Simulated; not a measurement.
**Ge2PH (singlet): one geometry, many settings at a displaced geometry (v2)**

Aim: run Ge2PH (singlet) at one geometry under a spread of methods and options, and see what each costs and gives.

Computed with an electronic-structure code, Gaussian basis. Level: the settings change from run to run.

19 further runs of the same task are left out: 9 that didn't finish, 10 set aside as unsound or not needed.

### Step 1. The geometry

The geometry is a PBE0/def2-TZVP stationary point (not a proven minimum) with its atoms shifted at random (size 0.100 Å). No spin-orbit coupling is included. The filled d shell of Ge may be among the frozen orbitals whatever the setting's name suggests; the logs give the count.

4 atoms, charge 0, spin multiplicity 1.

Atoms are counted from 1 here; the program's logs count them from 0.

Bond lengths: Ge1–P2 2.307 Å, Ge1–Ge3 2.386 Å, P2–Ge3 2.245 Å, Ge3–H4 1.523 Å. Angles: P2–Ge1–Ge3 57.1°, Ge1–P2–Ge3 63.2°, Ge1–Ge3–P2 59.7°, Ge1–Ge3–H4 174.0°, P2–Ge3–H4 117.7°.

Geometry (Å):

```
atom    x (Å)    y (Å)    z (Å)
 Ge1   0.0650  -0.2964   1.2283
  P2  -0.0999   1.5937  -0.0848
 Ge3  -0.0232  -0.3783  -1.1550
  H4   0.0599  -0.3554  -2.6754
```

### Step 2. CCSD on RHF/6-31G

File in.yaml:

```yaml
crystal:
  periodic: [false, false, false]
  atoms:
    - {symbol: Ge, position_ang: [0.065004, -0.296360, 1.228306]}
    - {symbol: P, position_ang: [-0.099870, 1.593718, -0.084757]}
    - {symbol: Ge, position_ang: [-0.023250, -0.378271, -1.155042]}
    - {symbol: H, position_ang: [0.059859, -0.355450, -2.675425]}
basis:
  gaussian: {orbitals: 6-31G}
magnetization: {spin_polarized: false}
correlation: {method: ccsd, electrons: outside_noble_gas}
```

Command:

```
$ dft run in.yaml --threads 1 --pin off --events-out ev --progress --plain --max-ram 2393MiB
```

Log:

```text
Functional definition: HF
  name "HF"
  cite "Fock, Z. Phys. 61, 126 (1930) doi:10.1007/BF01340294"
  parent pbe
  exchange = exact_x
  correlation = 0
672 factors; integrals over basis functions are off by at most 4.4e-4 eV
mean field evaluation 1: about -122212.7979 eV, gradient 1.5e1 eV
mean field evaluation 2: about -122212.8622 eV, gradient 1.5e1 eV
mean field evaluation 4: about -122213.9353 eV, gradient 1.6e0 eV
mean field evaluation 8: about -122213.9574 eV, gradient 1.9e-1 eV
mean field evaluation 16: about -122213.8734 eV, gradient 5.0e-1 eV
mean field -122213.95798406 eV, -4491.2801163181 hartree, gradient 9.1e-6 eV, S^2 0.000000; 0 other end points of the search recorded, 0 dependent functions left out; unrestricted orbitals would lower it
33 core orbitals not correlated: weight in the atoms' cores, before any rotation towards them, 0.998 or more for the frozen orbitals, at most 0.002 for the correlated occupied ones
reference -122213.95798406 eV, -4491.2801163181 hartree; 7, 7 occupied and 33, 33 virtual orbitals, 672 factors
second order -4.43015149 eV of doubles, -0.00000000 eV of singles
cycle   1  -4.66878703 eV  change   -2.4e-1 eV  update   9.2e-2
cycle   2  -4.88732018 eV  change   -2.2e-1 eV  update   3.2e-2
cycle   3  -4.94908246 eV  change   -6.2e-2 eV  update   1.5e-2
cycle   4  -4.95167835 eV  change   -2.6e-3 eV  update   4.8e-3
cycle   5  -4.95304823 eV  change   -1.4e-3 eV  update   1.7e-3
cycle   6  -4.95281495 eV  change    2.3e-4 eV  update   6.4e-4
cycle   7  -4.95278203 eV  change    3.3e-5 eV  update   2.4e-4
cycle   8  -4.95286729 eV  change   -8.5e-5 eV  update   9.6e-5
cycle   9  -4.95285259 eV  change    1.5e-5 eV  update   3.5e-5
cycle  10  -4.95285400 eV  change   -1.4e-6 eV  update   1.5e-5
Total energy: -122218.91083805 eV, -4491.4621303453 hartree
```

Wall time 3.7 s (1 thread of Arm Neoverse N1, shared host).

From the report: correlation -4.9529 eV; T1 0.018; largest double amplitude 0.12.

### Step 3. MP2 on RHF/6-31G*

in.yaml, as its differences from that of step 2:

```diff
@@ -8,4 +8,5 @@
 basis:
-  gaussian: {orbitals: 6-31G}
+  gaussian: {orbitals: "6-31G*"}
 magnetization: {spin_polarized: false}
-correlation: {method: ccsd, electrons: outside_noble_gas}
+correlation: {method: mp2, electrons: outside_noble_gas}
+output: {forces: true}
```

Launched as before.

Log, cut to the lines that bear on the results:

```text
Functional definition: HF
  name "HF"
  cite "Fock, Z. Phys. 61, 126 (1930) doi:10.1007/BF01340294"
  parent pbe
[...]
817 factors; integrals over basis functions are off by at most 6.6e-4 eV
[...]
mean field -122218.13325665 eV, -4491.4335547559 hartree, gradient 1.6e-6 eV, S^2 0.000000; 0 other end points of the search recorded, 0 dependent functions left out; unrestricted orbitals would lower it
[...]
33 core orbitals not correlated: weight in the atoms' cores, before any rotation towards them, 1.000 or more for the frozen orbitals, at most 0.000 for the correlated occupied ones
reference -122218.13325665 eV, -4491.4335547559 hartree; 7, 7 occupied and 51, 51 virtual orbitals, 817 factors
second order -7.23327131 eV of doubles, -0.00000000 eV of singles
[...]
Total energy: -122225.36652796 eV, -4491.6993725735 hartree
Atom 0 at     0.065004    -0.296360     1.228306 Å, force    -0.012653    -0.319879     0.490656 eV/Å
Atom 1 at    -0.099870     1.593718    -0.084757 Å, force    -0.021393     0.269063    -0.296540 eV/Å
Atom 2 at    -0.023250    -0.378271    -1.155042 Å, force     0.083627    -0.003232     0.331606 eV/Å
Atom 3 at     0.059859    -0.355450    -2.675425 Å, force    -0.049581     0.054048    -0.525722 eV/Å
Dipole moment:     0.008948    -0.161338    -0.139746 e Å
```

Wall time 10 s (1 thread of Arm Neoverse N1, shared host).

### Step 4. CISDT/STO-3G

in.yaml, as its differences from that of step 3:

```diff
@@ -8,5 +8,4 @@
 basis:
-  gaussian: {orbitals: "6-31G*"}
-magnetization: {spin_polarized: false}
-correlation: {method: mp2, electrons: outside_noble_gas}
-output: {forces: true}
+  gaussian: {orbitals: STO-3G}
+correlation: {active_space: {ras: {orbitals: [7, 0, 6], electrons: 14, max_holes: 3, max_particles: 3}, fixed_orbitals: true}}
+accuracy: high
```

Launched as before.

Log:

```text
Functional definition: HF
  name "HF"
  cite "Fock, Z. Phys. 61, 126 (1930) doi:10.1007/BF01340294"
  parent pbe
  exchange = exact_x
  correlation = 0
701 factors; integrals over basis functions are off by at most 3.0e-9 eV
mean field evaluation 1: about -120842.9051 eV, gradient 1.1e1 eV
mean field evaluation 2: about -120842.9423 eV, gradient 1.1e1 eV
mean field evaluation 4: about -120843.6391 eV, gradient 1.4e0 eV
mean field evaluation 8: about -120843.6577 eV, gradient 7.1e-3 eV
mean field evaluation 16: about -120843.5323 eV, gradient 3.4e0 eV
mean field -120843.65772634 eV, -4440.9225106698 hartree, gradient 1.8e-8 eV, S^2 0.000000; 2 other end points of the search recorded, 0 dependent functions left out
reference -120843.65772634 eV, -4440.9225106698 hartree; 40, 40 occupied and 6, 6 virtual orbitals, 701 factors
state -120847.18086248 eV, -4441.0519835349 hartree
Total energy: -120847.18086248 eV, -4441.0519835349 hartree
```

Wall time 2 s (1 thread of Arm Neoverse N1, shared host).

From the report: 30,339 determinants.

### Step 5. HF/cc-pVDZ

in.yaml, as its differences from that of step 4:

```diff
@@ -8,4 +8,6 @@
 basis:
-  gaussian: {orbitals: STO-3G}
-correlation: {active_space: {ras: {orbitals: [7, 0, 6], electrons: 14, max_holes: 3, max_particles: 3}, fixed_orbitals: true}}
+  gaussian: {orbitals: cc-pVDZ}
+magnetization: {spin_polarized: false}
+hamiltonian: {xc: hf}
 accuracy: high
+output: {forces: true, orbitals: {seedname: orbitals}}
```

The command is unchanged.

Log, cut to the lines that bear on the results:

```text
Functional definition: HF
  name "HF"
  cite "Fock, Z. Phys. 61, 126 (1930) doi:10.1007/BF01340294"
  parent pbe
[...]
1626 factors; integrals over basis functions are off by at most 4.7e-9 eV
[...]
mean field -122232.61226149 eV, -4491.9656483693 hartree, gradient 8.9e-8 eV, S^2 0.000000; 0 other end points of the search recorded, 0 dependent functions left out
[...]
reference -122232.61226149 eV, -4491.9656483693 hartree; 40, 40 occupied and 37, 37 virtual orbitals, 1626 factors
Total energy: -122232.61226149 eV, -4491.9656483693 hartree
Atom 0 at     0.065004    -0.296360     1.228306 Å, force    -0.056937     0.163549     0.302940 eV/Å
Atom 1 at    -0.099870     1.593718    -0.084757 Å, force     0.037567    -0.735256    -0.182472 eV/Å
Atom 2 at    -0.023250    -0.378271    -1.155042 Å, force     0.100125     0.610140     0.041152 eV/Å
Atom 3 at     0.059859    -0.355450    -2.675425 Å, force    -0.080755    -0.038433    -0.161620 eV/Å
Dipole moment:     0.011089    -0.281781    -0.120438 e Å
```

It took 14 s on 1 thread of Arm Neoverse N1, shared host; peak memory 0.26 GiB.

### Step 6. BCCD/cc-pVDZ

in.yaml, as its differences from that of step 5:

```diff
@@ -8,6 +8,5 @@
 basis:
-  gaussian: {orbitals: cc-pVDZ}
+  gaussian: {orbitals: cc-pVDZ, point_charges: [{charge: -1.00, position_ang: [3.454, -0.965, 0.682]}]}
 magnetization: {spin_polarized: false}
-hamiltonian: {xc: hf}
-accuracy: high
-output: {forces: true, orbitals: {seedname: orbitals}}
+hamiltonian: {xc: {name: r2SCAN}}
+correlation: {method: bccd, electrons: outside_noble_gas}
```

The command is unchanged.

Log, cut to the lines that bear on the results:

```text
Functional definition: r2SCAN
  name "r2SCAN"
  cite "Furness, Kaplan, Ning, Perdew & Sun, J. Phys. Chem. Lett. 11, 8208 (2020) doi:10.1021/acs.jpclett.0c02405"
  cite "Furness, Kaplan, Ning, Perdew & Sun, J. Phys. Chem. Lett. 11, 9248 (2020) doi:10.1021/acs.jpclett.0c03077"
  parent r2scan
[...]
892 factors; integrals over basis functions are off by at most 1.2e-3 eV
[...]
mean field -122338.43295630 eV, -4495.8544871757 hartree, gradient 6.5e-6 eV, S^2 0.000000; 0 other end points of the search recorded, 0 dependent functions left out
33 core orbitals not correlated: weight in the atoms' cores, before any rotation towards them, 0.999 or more for the frozen orbitals, at most 0.001 for the correlated occupied ones
reference -122232.15364722 eV, -4491.9487946057 hartree; 7, 7 occupied and 37, 37 virtual orbitals, 892 factors
second order -8.02541413 eV of doubles, -0.37029285 eV of singles
cycle   1  -8.33884476 eV  change    4.5e-2 eV  update   1.1e-1
[...]
cycle  11  -8.72891108 eV  change   -4.0e-7 eV  update   1.5e-5
Total energy: -122240.88255830 eV, -4492.2695761712 hartree
```

It took 15 s on 1 thread of Arm Neoverse N1, shared host.

From the report: correlation -8.7289 eV; largest double amplitude 0.07.

### Step 7. CCSD(T) on RHF/6-31G*

in.yaml, as its differences from that of step 6:

```diff
@@ -8,5 +8,4 @@
 basis:
-  gaussian: {orbitals: cc-pVDZ, point_charges: [{charge: -1.00, position_ang: [3.454, -0.965, 0.682]}]}
+  gaussian: {orbitals: "6-31G*"}
 magnetization: {spin_polarized: false}
-hamiltonian: {xc: {name: r2SCAN}}
-correlation: {method: bccd, electrons: outside_noble_gas}
+correlation: {method: ccsd_t, electrons: outside_noble_gas}
```

Same command.

Log, cut to the lines that bear on the results:

```text
Functional definition: HF
  name "HF"
  cite "Fock, Z. Phys. 61, 126 (1930) doi:10.1007/BF01340294"
  parent pbe
[...]
817 factors; integrals over basis functions are off by at most 6.6e-4 eV
[...]
mean field -122218.13325665 eV, -4491.4335547559 hartree, gradient 1.6e-6 eV, S^2 0.000000; 0 other end points of the search recorded, 0 dependent functions left out; unrestricted orbitals would lower it
33 core orbitals not correlated: weight in the atoms' cores, before any rotation towards them, 1.000 or more for the frozen orbitals, at most 0.000 for the correlated occupied ones
reference -122218.13325665 eV, -4491.4335547559 hartree; 7, 7 occupied and 51, 51 virtual orbitals, 817 factors
second order -7.23327131 eV of doubles, -0.00000000 eV of singles
cycle   1  -7.58447745 eV  change   -3.5e-1 eV  update   1.0e-1
[...]
cycle  10  -7.98320917 eV  change   -1.2e-6 eV  update   1.7e-5
perturbative correction -0.47800999 eV, -0.0175665430 hartree
Total energy: -122226.59447581 eV, -4491.7444988245 hartree
```

Run time: 6.5 s. Hardware: 1 thread of Arm Neoverse N1, shared host.

From the report: correlation -8.4612 eV; T1 0.019; largest double amplitude 0.10.

### Step 8. HF/def2-mTZVP

in.yaml, as its differences from that of step 7:

```diff
@@ -8,4 +8,5 @@
 basis:
-  gaussian: {orbitals: "6-31G*"}
+  gaussian: {orbitals: def2-mTZVP}
 magnetization: {spin_polarized: false}
-correlation: {method: ccsd_t, electrons: outside_noble_gas}
+hamiltonian: {xc: hf}
+output: {orbitals: {seedname: orbitals}}
```

Launched as before.

Log:

```text
Functional definition: HF
  name "HF"
  cite "Fock, Z. Phys. 61, 126 (1930) doi:10.1007/BF01340294"
  parent pbe
  exchange = exact_x
  correlation = 0
886 factors; integrals over basis functions are off by at most 6.4e-4 eV
mean field evaluation 1: about -122232.8041 eV, gradient 1.6e1 eV
mean field evaluation 2: about -122232.8052 eV, gradient 1.6e1 eV
mean field evaluation 4: about -122234.0032 eV, gradient 2.3e0 eV
mean field evaluation 8: about -122234.0353 eV, gradient 1.3e-3 eV
mean field -122234.03532029 eV, -4492.0179448159 hartree, gradient 2.0e-5 eV, S^2 0.000000; 0 other end points of the search recorded, 0 dependent functions left out
reference -122234.03532029 eV, -4492.0179448159 hartree; 40, 40 occupied and 57, 57 virtual orbitals, 886 factors
Total energy: -122234.03532029 eV, -4492.0179448159 hartree
```

It took 3.3 s on 1 thread of Arm Neoverse N1, shared host.

### Step 9. BCCD(T) on RHF/cc-pVDZ

in.yaml, as its differences from that of step 8:

```diff
@@ -8,5 +8,4 @@
 basis:
-  gaussian: {orbitals: def2-mTZVP}
+  gaussian: {orbitals: cc-pVDZ}
 magnetization: {spin_polarized: false}
-hamiltonian: {xc: hf}
-output: {orbitals: {seedname: orbitals}}
+correlation: {method: bccd_t, electrons: outside_noble_gas, diis_vectors: 4}
```

Launched as before.

Log, cut to the lines that bear on the results:

```text
Functional definition: HF
  name "HF"
  cite "Fock, Z. Phys. 61, 126 (1930) doi:10.1007/BF01340294"
  parent pbe
[...]
892 factors; integrals over basis functions are off by at most 1.2e-3 eV
[...]
mean field -122232.61206442 eV, -4491.9656411271 hartree, gradient 1.5e-6 eV, S^2 0.000000; 1 other end points of the search recorded, 0 dependent functions left out; unrestricted orbitals would lower it
[...]
33 core orbitals not correlated: weight in the atoms' cores, before any rotation towards them, 0.999 or more for the frozen orbitals, at most 0.001 for the correlated occupied ones
reference -122232.61206442 eV, -4491.9656411271 hartree; 7, 7 occupied and 37, 37 virtual orbitals, 892 factors
second order -7.54041272 eV of doubles, -0.00000000 eV of singles
cycle   1  -7.93346643 eV  change   -3.9e-1 eV  update   9.9e-2
[...]
cycle  12  -8.28910089 eV  change   -6.1e-6 eV  update   1.1e-5
perturbative correction -0.50381616 eV, -0.0185149023 hartree
Total energy: -122241.40498147 eV, -4492.2887748687 hartree
```

It took 7 s on 1 thread of Arm Neoverse N1, shared host.

From the report: correlation -8.7929 eV; largest double amplitude 0.10.

### Step 10. CCSD/cc-pVDZ

in.yaml, as its differences from that of step 9:

```diff
@@ -9,3 +9,5 @@
   gaussian: {orbitals: cc-pVDZ}
-magnetization: {spin_polarized: false}
-correlation: {method: bccd_t, electrons: outside_noble_gas, diis_vectors: 4}
+magnetization: {spin_polarized: true, initial_magnetization: 0}
+hamiltonian: {xc: {name: PBE0}}
+correlation: {method: ccsd, electrons: outside_noble_gas}
+output: {forces: true}
```

Launched as before.

Log, cut to the lines that bear on the results:

```text
Functional definition: PBE0
  name "PBE0"
  cite "Adamo & Barone, J. Chem. Phys. 110, 6158 (1999) doi:10.1063/1.478522"
  cite "Perdew, Burke & Ernzerhof, Phys. Rev. Lett. 77, 3865 (1996) doi:10.1103/PhysRevLett.77.3865"
  parent pbe
[...]
892 factors; integrals over basis functions are off by at most 1.2e-3 eV
[...]
mean field -122321.65048249 eV, -4495.2377426387 hartree, gradient 2.1e-6 eV, S^2 0.000000; 2 other end points of the search recorded, 0 dependent functions left out
33 core orbitals not correlated: weight in the atoms' cores, before any rotation towards them, 0.999 or more for the frozen orbitals, at most 0.001 for the correlated occupied ones
reference -122231.97049435 eV, -4491.9420638621 hartree; 7, 7 occupied and 37, 37 virtual orbitals, 892 factors
second order -7.97766548 eV of doubles, -0.25638370 eV of singles
cycle   1  -8.21539436 eV  change    9.6e-3 eV  update   1.0e-1
[...]
cycle  14  -8.61201563 eV  change    4.6e-7 eV  update   5.6e-7
[...]
Total energy: -122240.58250998 eV, -4492.2585495990 hartree
Atom 0 at     0.065004    -0.296360     1.228306 Å, force    -0.004985    -0.313096     0.676126 eV/Å
Atom 1 at    -0.099870     1.593718    -0.084757 Å, force    -0.023211     0.294175    -0.267568 eV/Å
Atom 2 at    -0.023250    -0.378271    -1.155042 Å, force     0.080777    -0.014650     0.036086 eV/Å
Atom 3 at     0.059859    -0.355450    -2.675425 Å, force    -0.052581     0.033571    -0.444644 eV/Å
Dipole moment:     0.009038    -0.207035    -0.089422 e Å
```

Wall time 38 s (1 thread of Arm Neoverse N1, shared host); peak memory 0.33 GiB.

From the report: ⟨S²⟩ of the determinant 0.000 (pure singlet: 0.00); correlation -8.6120 eV; T1 0.013; largest double amplitude 0.10. The orbitals are Kohn-Sham ones, so correlation energy and T1 don't compare with those on Hartree-Fock orbitals.

### Step 11. The runs in one table

Where basis and cores are those of an earlier RCCSDT(Q)/cc-pVDZ run (-122241.4778 eV), and the state is the same kind, the miss against it is given.

```
                                                   level         correlated  functions   energy (eV)  from RCCSDT(Q) (meV)   time
                                       CCSD on RHF/6-31G  outside noble gas         73  -122218.9108                        3.7 s
                                       MP2 on RHF/6-31G*  outside noble gas         91  -122225.3665                         10 s
                                            CISDT/STO-3G  outside noble gas         46  -120847.1809                          2 s
                                              HF/cc-pVDZ                            77  -122232.6123                8865.5   14 s
BCCD/cc-pVDZ (beside a point charge, on r2SCAN orbitals)  outside noble gas         77  -122240.8826                         15 s
                                   CCSD(T) on RHF/6-31G*  outside noble gas         91  -122226.5945                        6.5 s
                                           HF/def2-mTZVP                            97  -122234.0353                        3.3 s
                                  BCCD(T) on RHF/cc-pVDZ  outside noble gas         77  -122241.4050                  72.8    7 s
                         CCSD/cc-pVDZ (on PBE0 orbitals)  outside noble gas         77  -122240.5825                 895.3   38 s
```

### Step 12. Outcome

```
quantity                                  value
    runs                                      9
quickest                      CISDT/STO-3G, 2 s
 slowest  CCSD/cc-pVDZ (on PBE0 orbitals), 38 s
```

In words: Total energies in different bases, with other cores or another treatment of relativity can't be set against each other. CCSD/cc-pVDZ (on PBE0 orbitals) took 19 times as long as CISDT/STO-3G; the jobs differ in more than the method. Among the correlated runs with a miss given, it spans +73 to +895 meV. Hartree-Fock, CASSCF and CASCI lack dynamic correlation by design. Cores frozen from Kohn-Sham orbitals shift the total energy.
